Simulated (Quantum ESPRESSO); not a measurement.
# Si: zone-centre phonons and dielectric response under several settings

```
Si
1.0
     0.00000    2.72185    2.72185
     2.72185    0.00000    2.72185
     2.72185    2.72185    0.00000
Si
2
Direct
  0.50000 0.50000 0.50000
  0.75000 0.75000 0.75000
```

All runs used Quantum ESPRESSO 7.5; k mesh 8 × 8 × 8, shifted; no spin polarisation; occupations smeared at first, fixed for the response.

```csv
level,potentials,geometry,cutoff (eV),volume (Å³/atom),pressure (GPa),lowest optical mode without the field (cm⁻¹),ε∞ (mean),ε0 (mean)
rev-vdW-DF2,PseudoDojo 0.4.1 SR PBE standard,relaxed cell,490,20.41,0.0,504,13.02,13.0
rev-vdW-DF2,PseudoDojo 0.4.1 SR PBE standard,"given cell, atoms relaxed",490,20.16,?,?,?,?
BLYP,PseudoDojo 0.4.1 SR PBE standard,relaxed cell,490,21.35,0.0,487,12.50,12.5
BLYP,PseudoDojo 0.4.1 SR PBE standard,"given cell, atoms relaxed",490,20.16,5.0,515,12.16,12.2
vdW-DF-cx,PseudoDojo 0.4.1 SR PBE standard,relaxed cell,490,20.26,0.0,507,13.11,13.1
vdW-DF-cx,PseudoDojo 0.4.1 SR PBE standard,"given cell, atoms relaxed",490,20.16,0.5,510,13.09,13.1
PBEsol,PseudoDojo 0.4.1 SR PBEsol standard,relaxed cell,490,20.02,0.0,510,13.28,13.3
PBE+D2,PseudoDojo 0.4.1 SR PBE standard,relaxed cell,490,19.81,0.0,518,12.86,12.9
PBE+D3(BJ),PseudoDojo 0.4.1 SR PBE standard,relaxed cell,490,19.90,0.0,515,12.88,12.9
rPW86PBE+rVV10,PseudoDojo 0.4.1 SR PBE standard,relaxed cell,490,20.70,0.0,500,12.77,12.8
LDA,PseudoDojo 0.4.1 SR LDA standard,relaxed cell,435,19.61,0.0,514,13.20,13.2
```

What stands in the row left open?

Pressure 1.1 GPa; lowest optical mode without the field 510 cm⁻¹; ε∞ 12.96; ε0 13.0.

Caveats: the potentials were made for another functional, which shifts forces and pressure (some runs); the cell is more than 3 GPa from zero pressure, which shifts response properties (some runs).

For the row left open. Caveat: the potentials were made for another functional, which shifts forces and pressure.

Timing: 11 timed runs behind this took 88 s to 18 min of wall time each (median 5.4 min), on one thread of Arm Neoverse V1 or Arm Neoverse V2. Among them: PBE+D2 phonon run, 90 s; BLYP phonon run (2 runs), 88 s to 2.1 min each; rev-vdW-DF2 phonon run (2 runs), 5.4 to 6.9 min each; vdW-DF-cx phonon run (2 runs), 5.4 to 7 min each. The times give a sense of scale, and aren't a controlled comparison. The hosts were shared with other jobs.
